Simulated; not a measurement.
# CuI: how well frozen cores do, part 2 of 3

Aim: solve CuI at one geometry with all-electron LAPW, frozen-core PAW and all-electron PAW on datasets made for the crystal, and see where they agree.

DFT PBE; a database cell (COD). «Crystal datasets» are all-electron PAW datasets made for this crystal. Earlier steps stand in the parts before.

## (3) Frozen-core PAW

input.yaml reads:

```yaml
crystal:
  lattice:
    - [4.3100002207, 0.0, 0.0]
    - [-2.1550001104, 3.7325696814, 0.0]
    - [0.0, 0.0, 7.09]
  atoms:
    - { symbol: Cu, position: [0.3333333333, 0.6666666667, 0.0] }
    - { symbol: Cu, position: [0.6666666667, 0.3333333333, 0.5] }
    - { symbol: I, position: [0.3333333333, 0.6666666667, 0.385] }
    - { symbol: I, position: [0.6666666667, 0.3333333333, 0.885] }
kpoints:
  mp_grid: { grid: [11, 11, 6] }
  band_path:
    path:
      - [0.0, 0.0, 0.0]
      - [0.5, 0.0, 0.0]
      - [0.3333333333, 0.3333333333, 0.0]
      - [0.0, 0.0, 0.0]
      - [0.0, 0.0, 0.5]
      - [0.5, 0.0, 0.5]
      - [0.3333333333, 0.3333333333, 0.5]
      - [0.0, 0.0, 0.5]
      - [0.5, 0.0, 0.5]
    npoints: 14
scf:
  occupations: { method: fermi_dirac, width: 0.03 }
hamiltonian:
  xc: pbe
  pseudopotentials: { kind: paw }
output:
  forces: true
  stress: true
  eigenvalues: true
  efg: { contact_densities: true }
  populations: true
  bader: true
  dos: { projected: true, de: 0.2, e_range: [-14, 8] }
  write_density: true
  write_potential: true
  elf: true
  volumetric_format: npy
```

The run is started by

```bash
dft run input.yaml --threads 1 --pin off --max-ram 4096MiB --backend cpu --events-out ev --progress --plain --runs-dir out
```

What it wrote:

```text
I: output.efg is read without spin–orbit coupling, which moves field gradients at and beside such atoms by some per cent and up to a factor of two; PAW files take it under magnetization.noncollinear and magnetization.spin_orbit
Engine: dft
Pseudopotentials: kind: paw
Pseudopotential: Cu, paw, valence charge 19, recommended cutoff 420 eV (normal)
Pseudopotential: I, paw, valence charge 17, recommended cutoff 420 eV (normal)
Functional definition: PBE
  parameter kappa = 0.804
  parameter beta = 0.06672455060314922
  exchange = pbe_x(kappa = kappa, mu = beta*pi^2/3)
  correlation = pbe_c(beta = beta)
Crystal: 4 atoms, lattice volume = 114.059 Å³
Basis set: ecut = 420 eV, 2237 PW (Γ), exchange–correlation on 60×60×96 points (8 copies of the dense FFT grid, shifted against one another)
Bands: 44, of which v1, the nominal top of the filled ones, is band 36 counted from 1 (35 counted from 0)
Symmetry: 12 space group operations
Space group: P63mc (ITA 186), of the structure as read, at distance tolerance 4.8e-5 Å
k-points: 64 of 726 (time reversal used)
Non-local potential: Cu, projectors of the file, l = 0: 3, l = 1: 2, l = 2: 3, l = 3: 1
Non-local potential: I, projectors of the file, l = 0: 2, l = 1: 2, l = 2: 2, l = 3: 2
PAW form: soft (Blöchl's): semilocal exchange-correlation on the pseudo side does not see the compensation charge
PAW one-centre angular grid: Cu, 590 points (default); XC on 64 Gauss nodes
PAW one-centre angular grid: I, 590 points (default); XC on 64 Gauss nodes
Initial density: superposition of atomic densities (neutral atoms: chi_scale 0, normalization atom), corrected by the library's trained network
Initial wavefunctions: pseudopotential atomic-orbital guess
Functional: x = pbe(κ = 0.804, μ = 0.2195149727645171), c = pbe(β = 0.06672455060314922)
SCF iter   1: F=—  HF=-28276.705257 eV  |F-HF|=—  |Δ(HF+E_count)|=         —  Δρ=1.23e-3  dr2=1.31e-3  ethr=1.77e-3  ⟨swp⟩=7.9  Hψ=12593  notcnv=0  defer=19
preconditioner: auto → Resta (q_TF=auto, 2.527 Å⁻¹)  ε∞=6.5  [insulator: Δε(μ)=1.110 eV  Ē_g=8.857 eV  σ=0.030 eV  W_gap=1.00  n_scr=34 (ndim 8)  ℏωp=20.9 eV  f_vac=0.183  D(μ)=0.00/eV (n_scr^D=0)  ε∞_Penn≈6.5]
SCF iter   2: F=—  HF=-28276.706134 eV  |F-HF|=—  |Δ(HF+E_count)|=   8.77e-4  Δρ=1.27e-3  dr2=1.12e-3  ethr=1.82e-6  ⟨swp⟩=2.5  Hψ=5416  notcnv=0  defer=130
SCF iter   3: F=—  HF=-28276.705897 eV  |F-HF|=—  |Δ(HF+E_count)|=   2.37e-4  Δρ=3.40e-4  dr2=2.30e-4  ethr=1.56e-6  ⟨swp⟩=2.0  Hψ=3436  notcnv=0  defer=130
SCF iter   4: F=—  HF=-28276.705922 eV  |F-HF|=—  |Δ(HF+E_count)|=   2.50e-5  Δρ=1.18e-4  dr2=2.03e-5  ethr=3.20e-7  ⟨swp⟩=2.0  Hψ=3799  notcnv=0  defer=130
SCF iter   5: F=—  HF=-28276.705947 eV  |F-HF|=—  |Δ(HF+E_count)|=   2.47e-5  Δρ=4.59e-5  dr2=4.40e-6  ethr=2.81e-8  ⟨swp⟩=2.4  Hψ=4036  notcnv=0  defer=130
SCF iter   6: F=—  HF=-28276.705952 eV  |F-HF|=—  |Δ(HF+E_count)|=   5.07e-6  Δρ=2.68e-5  dr2=8.20e-7  ethr=6.12e-9  ⟨swp⟩=2.0  Hψ=3799  notcnv=0  defer=130
SCF iter   7: F=—  HF=-28276.705953 eV  |F-HF|=—  |Δ(HF+E_count)|=   8.03e-7  Δρ=1.96e-5  dr2=2.67e-7  ethr=1.14e-9  ⟨swp⟩=2.0  Hψ=3778  notcnv=0  defer=130
SCF iter   8: F=-28276.705953 eV  HF=-28276.705953 eV  |F-HF|=2.61e-9  |Δ(HF+E_count)|=   4.21e-8  Δρ=3.48e-6  dr2=1.33e-8  ethr=1.39e-10  ⟨swp⟩=14.8  Hψ=20502  notcnv=0
SCF 1 converged in 8 iterations: F = -28276.705953 eV  dr2 = 1.33e-8
NSCF: frozen V_eff on 113 k-points
SCF converged after 8 iterations
Free energy (F): -28276.705953 eV
Harris-Foulkes:  -28276.705953 eV  (|F-HF|=2.61e-9)
Internal energy: -28276.705953 eV  (E = F + TS)
E sigma→0 (E₀):  -28276.705953 eV
Fermi energy:    8.415806 eV
--- Per-component energies (eV) ---
  E_band       = -1753.547346
  E_kinetic    = 978.270221
  E_local      = -15387.184765  (includes V_loc(G=0)·N_el)
  E_nonlocal   = 628.041275
  E_hartree    = 7147.755815
  E_xc         = -430.023242
  E_vxc        = -481.457559  (∫ρ·V_xc dr)
  E_paw        = -12985.441692  (= ΣΔE_a)
  E_vpaw       = -1786.720686  (= ΣTr[D̂ρ^β])
  E_aug_tail   = 0.000521  (compensation charges beyond the density's cutoff)
  E_ewald      = -8228.124085
  E_smearing   = -0.000000  (= −TS)
  E_closure    = -0.000000  (closes the sum)
  Σ components = -28276.705953   (vs F -28276.705953, Δ=0.00e0)
--- Forces (eV/Å), atoms counted from 1 ---
  atom   1  Cu    -0.00000000     0.00000000     0.14606935
  atom   2  Cu    -0.00000000    -0.00000000     0.14606935
  atom   3  I      0.00000000     0.00000000    -0.14606191
  atom   4  I     -0.00000000    -0.00000000    -0.14606191
  max |Σ_I F_I| component: 1.49e-5 eV/Å
--- Stress (GPa, compression-positive) ---
       -0.126049      -0.000000       0.000000
        0.000000      -0.126049       0.000000
        0.000000       0.000000      -0.993440
  P = ⅓ Tr σ = -0.4152 GPa (-4.152 kbar)
--- PAW observables at the nuclei: V_zz in 10²¹ V/m², potentials from the cell's mean, atoms counted from 1 ---
  atom   1  Cu V_zz =    +0.794666   η = 0.0000   by run symmetry: allowed
            electrostatic potential = -3755.139506 V   contact ρ = 147543.496309 e/Å³
  atom   2  Cu V_zz =    +0.794666   η = 0.0000   by run symmetry: allowed
            electrostatic potential = -3755.139506 V   contact ρ = 147543.496309 e/Å³
  atom   3  I  V_zz =    -2.869948   η = 0.0000   by run symmetry: allowed
            electrostatic potential = -8887.438386 V   contact ρ = 1603920.695783 e/Å³
  atom   4  I  V_zz =    -2.869948   η = 0.0000   by run symmetry: allowed
            electrostatic potential = -8887.438386 V   contact ρ = 1603920.695783 e/Å³
--- Band table (eV; the first three rows and the last of 64) ---
  k-point 0: bands = ["-103.5791", "-103.5791", "-60.9998", "-60.9998", "-60.9998", "-60.9998", "-60.9819", "-60.9819", "-37.8674", "-37.8674", "-37.8674", "-37.8674", "-37.8571", "-37.8571", "-37.8569", "-37.8568", "-37.8568", "-37.8568", "-6.0912", "-5.5882", "2.4631", "4.1836", "4.1836", "4.2334", "4.2334", "4.4077", "6.0116", "6.0116", "6.1175", "6.1175", "6.1741", "7.2473", "7.2473", "7.6815", "7.8439", "7.8439", "8.9461", "9.7273", "12.7030", "12.7030", "12.8541", "13.7676", "13.7676", "15.5273"]
  k-point 1: bands = ["-103.5791", "-103.5791", "-60.9998", "-60.9998", "-60.9998", "-60.9998", "-60.9819", "-60.9819", "-37.8674", "-37.8674", "-37.8674", "-37.8674", "-37.8571", "-37.8571", "-37.8569", "-37.8568", "-37.8568", "-37.8568", "-6.0609", "-5.6258", "2.5793", "4.1859", "4.1859", "4.2290", "4.2290", "4.2588", "6.0208", "6.0208", "6.1129", "6.1129", "6.2285", "7.2820", "7.2820", "7.3870", "7.7985", "7.7985", "9.3528", "9.7760", "12.6738", "12.7383", "12.7383", "13.6413", "13.6413", "15.0663"]
  k-point 2: bands = ["-103.5791", "-103.5791", "-60.9998", "-60.9998", "-60.9998", "-60.9998", "-60.9819", "-60.9819", "-37.8674", "-37.8674", "-37.8674", "-37.8674", "-37.8570", "-37.8570", "-37.8569", "-37.8569", "-37.8569", "-37.8569", "-5.9759", "-5.7254", "2.9039", "3.8677", "4.1929", "4.1929", "4.2177", "4.2177", "6.0446", "6.0446", "6.0982", "6.0982", "6.3853", "6.9655", "7.3808", "7.3808", "7.6787", "7.6787", "9.9097", "9.9124", "12.5743", "12.8565", "12.8565", "13.3595", "13.3595", "14.1020"]
  k-point 63: bands = ["-103.5791", "-103.5791", "-60.9998", "-60.9998", "-60.9998", "-60.9998", "-60.9819", "-60.9819", "-37.8673", "-37.8673", "-37.8671", "-37.8671", "-37.8571", "-37.8571", "-37.8570", "-37.8570", "-37.8565", "-37.8565", "-5.4335", "-5.4335", "2.5571", "2.5571", "3.5229", "3.5229", "4.3987", "4.3987", "5.9524", "5.9524", "6.1220", "6.1220", "6.2373", "6.2373", "6.3778", "6.3778", "6.8126", "6.8126", "11.0426", "11.0426", "12.9408", "12.9408", "13.4607", "13.4607", "15.3726", "15.3726"]
--- Löwdin populations: 4 sites ---
  site symbol       q [e]
     0     Cu     18.5501
     1     Cu     18.5501
     2      I     17.2762
     3      I     17.2762
  spilling = 0.004825 (of n_electrons = 72.000000)
--- Bader charges: 4 sites ---
  site symbol  charge [e]  shift [e]
     0     Cu      0.3190     0.0031
     1     Cu      0.3190     0.0031
     2      I     -0.3190     0.0031
     3      I     -0.3190     0.0031
  estimated error of the sums over rays = 4.1e-4 e
```

Wall time 83 s (1 thread of Intel Xeon Platinum 8488C (Sapphire Rapids), shared host); peak memory 0.68 GiB.

Read from it: pressure -0.42 GPa; gap 1.10 eV, direct at Γ; largest force 0.146 eV/Å; Vzz Cu1 0.79 (η = 0.00), I3 -2.87 (η = 0.00) (10²¹ V/m²).

```csv
atom,Bader charge (e),basin volume (Å³)
Cu1,+0.32,17.97
I3,-0.32,39.05
```

Density in a lattice plane of the grid's cell (edges 4.31 and 7.09 Å, at 0.333 of the third edge), which holds Cu and I.

Values in e/Å³, 12 rows by 8 columns:
```
 0.23  0.11  0.13  0.36  1.47 13.88  9.38  0.84
 0.17  0.06  0.08  0.29  1.13  9.84  6.30  0.72
 0.07  0.03  0.03  0.12  0.39  0.78  0.67  0.28
 0.04  0.02  0.02  0.06  0.16  0.27  0.24  0.12
 0.07  0.05  0.06  0.10  0.45  3.40  2.11  0.24
 0.16  0.16  0.16  0.21  1.78 48.20 22.55  0.64
 0.23  0.30  0.28  0.22  0.48  3.43  2.12  0.30
 0.17  0.25  0.24  0.15  0.11  0.14  0.13  0.11
 0.07  0.11  0.10  0.06  0.04  0.04  0.03  0.04
 0.04  0.05  0.05  0.04  0.03  0.03  0.03  0.03
 0.07  0.08  0.08  0.08  0.12  0.18  0.16  0.10
 0.16  0.14  0.14  0.21  0.54  0.97  0.85  0.40
```
Columns run along the first of these edges and rows up along the second, over one cell in 8 and 12 even steps from the bottom left corner. Atoms in the plane (fractional): Cu at (0.67, 0.50), I at (0.67, 0.89).

ELF in the same plane.

Values, 12 rows by 8 columns:
```
0.53 0.16 0.22 0.65 0.57 0.19 0.27 0.63
0.56 0.11 0.20 0.66 0.60 0.24 0.36 0.63
0.31 0.04 0.08 0.48 0.70 0.67 0.68 0.69
0.07 0.02 0.03 0.12 0.23 0.22 0.23 0.20
0.14 0.18 0.17 0.15 0.16 0.24 0.21 0.15
0.30 0.56 0.51 0.22 0.20 0.82 0.58 0.16
0.53 0.67 0.65 0.37 0.15 0.25 0.22 0.15
0.56 0.66 0.65 0.43 0.17 0.17 0.16 0.21
0.31 0.50 0.46 0.22 0.06 0.05 0.05 0.09
0.07 0.13 0.12 0.06 0.04 0.05 0.04 0.04
0.14 0.15 0.14 0.18 0.47 0.63 0.60 0.36
0.30 0.16 0.17 0.48 0.67 0.61 0.62 0.69
```
Columns run along the first of these edges and rows up along the second, over one cell in 8 and 12 even steps from the bottom left corner. Atoms in the plane (fractional): Cu at (0.67, 0.50), I at (0.67, 0.89).

Both are smooth fields of the valence electrons: close to the nuclei they are not physical.

The highest ELF values outside the cores: 0.71 on the I–Cu line, 1.2 Å from I; 0.71 beside I, off the lines to its neighbours, 1.2 Å from I.

[end of part 2 of 3]
